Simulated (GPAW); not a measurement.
CrN2:

```xyz
6
Lattice="3.9018 0.0000 0.0000 0.0000 4.8095 0.0000 0.0000 0.0000 2.7842" Properties=species:S:1:pos:R:3 pbc="T T T"
Cr    0.0000    0.0000    0.0000
Cr    1.9509    2.4048    1.3921
N     3.3796    2.8317    0.0000
N     0.5222    1.9778    0.0000
N     1.4287    4.3825    1.3921
N     2.4731    0.4270    1.3921
```

The cell comes from a database or a generator and needn't be the stable form of this composition.

Base run:

| Item | Value |
| --- | --- |
| Program | GPAW 26.7.0 |
| Functional | LDA |
| Potentials or basis | the program's PAW data sets (release 1.2.1) made for this functional |
| Cutoff | 600 eV |
| Basis | pw |
| k mesh | 5 × 4 × 7 |
| Occupations | fermi-dirac, width 0.05 eV |
| Spin | collinear spin, ferromagnetic start |
| Starting moments | [4.0, 4.0, 0.0, 0.0, 0.0, 0.0] μB |

Its results: band gap on the k mesh none (metal or under the smearing width); pressure -28.7 GPa; net moment 4.18 μB per cell; site moments Cr +2.06; N -0.04 μB; largest force 0.301 eV/Å.

The run is repeated on the same cell with these changes: functional from LDA to PBE; potentials or basis from the program's PAW data sets (release 1.2.1) made for this functional to GPAW PAW data sets (gpaw-data 1.2.1). What comes out?

Band gap on the k mesh none (metal or under the smearing width); pressure -9.6 GPa; net moment 4.23 μB per cell; site moments Cr +2.15; N -0.06 μB; largest force 0.150 eV/Å.

Caveats: the cutoff is short for stress and forces, so pressures can be off by a GPa or more; only a ferromagnetic start was run, and an antiferromagnetic order may lie lower in energy; the pressure on the cell as given is tens of GPa (some runs).

Not every run made on this cell is shown here.

Wall-clock times with 6 atoms in the input: LDA single point, 2.2 min on one thread of Arm Neoverse V1; PBE single point, 2.7 min on one thread of Intel Xeon Platinum 8259CL (Skylake/Cascade Lake). Each time covers all that its run computed. The hosts were shared with other jobs.
